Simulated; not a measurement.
# Al2Te5: a relaxation

Aim: relax the cell and atoms of Al2Te5.

Computed with an electronic-structure code (DFT PBEsol, scalar-relativistic, plane waves, PAW, unless a step's input says otherwise).

### Step 1. Starting point

Symmetry: C2/m, No. 12, monoclinic system. The conventional cell has a = 14.088 Å, b = 4.189 Å, c = 10.251 Å, α = 90.00°, β = 127.41°, γ = 90.00°. Around Al (site symmetry m) lie 4 Te at 2.57 to 2.69 Å. Te (site symmetry m) is surrounded by 1 Al at 2.57 Å. Around Te (site symmetry 2/m) lie 4 Te at 3.03 Å. Te (site symmetry m) has 3 Al at 2.67 to 2.69 Å as nearest neighbours.

As a file:

```
CELL_PARAMETERS angstrom
7.04415 -2.09454 0.00000
7.04415 2.09454 0.00000
-6.22791 0.00000 8.14259
ATOMIC_POSITIONS crystal
Al 0.37050 0.37050 0.59811
Al 0.62950 0.62950 0.40189
Te 0.58146 0.58146 0.87375
Te 0.41854 0.41854 0.12625
Te 0.00000 0.00000 0.00000
Te 0.18148 0.18148 0.59993
Te 0.81852 0.81852 0.40007
```

The structure comes from the Materials Project (structure only).

### Step 2. A first look at the start

Input file input.yaml:

```yaml
crystal:
  lattice:
    - [7.0441548932, -2.0945444797, 0.0]
    - [7.0441548932, 2.0945444797, 0.0]
    - [-6.227909045, 0.0, 8.1425888418]
  atoms:
    - { symbol: Al, position: [0.37049554, 0.37049554, 0.59810599] }
    - { symbol: Al, position: [0.62950446, 0.62950446, 0.40189401] }
    - { symbol: Te, position: [0.58145532, 0.58145532, 0.87374735] }
    - { symbol: Te, position: [0.41854468, 0.41854468, 0.12625265] }
    - { symbol: Te, position: [0.0, 0.0, 0.0] }
    - { symbol: Te, position: [0.18147808, 0.18147808, 0.59993166] }
    - { symbol: Te, position: [0.81852192, 0.81852192, 0.40006834] }
basis:
  ecutwfc: 420
kpoints:
  mp_grid: { grid: [6, 6, 2] }
hamiltonian:
  xc: pbesol
scf:
  occupations: { method: gaussian, width: 0.1 }
output:
  forces: true
  stress: true
  eigenvalues: true
```

Command:

```sh
dft run input.yaml --threads 2 --pin off --max-ram 5120MiB --backend cpu --events-out ev --progress --plain --runs-dir out
```

Output (excerpt; [...] marks lines left out):

```text
[...]
SCF converged after 7 iterations
Free energy (F): -35558.555905 eV
[...]
E sigma→0 (E₀):  -35558.555905 eV
Fermi energy:    6.561683 eV
[...]
--- Forces (eV/Å), atoms counted from 1 ---
  atom   1  Al    -0.06235072     0.00000000     0.00592366
  atom   2  Al     0.06235072     0.00000000    -0.00592366
  atom   3  Te    -0.05479544     0.00000000     0.12816399
  atom   4  Te     0.05479544     0.00000000    -0.12816399
  atom   5  Te     0.00000000     0.00000000     0.00000000
  atom   6  Te    -0.03529090     0.00000000     0.06332757
  atom   7  Te     0.03529090     0.00000000    -0.06332757
[...]
--- Stress (GPa, compression-positive) ---
       -0.775975       0.000000       0.207674
        0.000000      -1.174195       0.000000
        0.207675       0.000000      -0.797460
  P = ⅓ Tr σ = -0.9159 GPa (-9.159 kbar)
--- Band table (eV; the first three rows and the last of 26) ---
[...]
```

Run time: 11 s. Hardware: 2 threads of Arm Neoverse V1, shared host; peak memory 0.61 GiB.

From the probe: pressure -0.9 GPa, largest force 0.14 eV/Å, gap on this mesh 0.96 eV. By this gap the next run takes a mesh of 8×8×4 and a smearing of 0.02 eV.

[end of part 1 of 3]
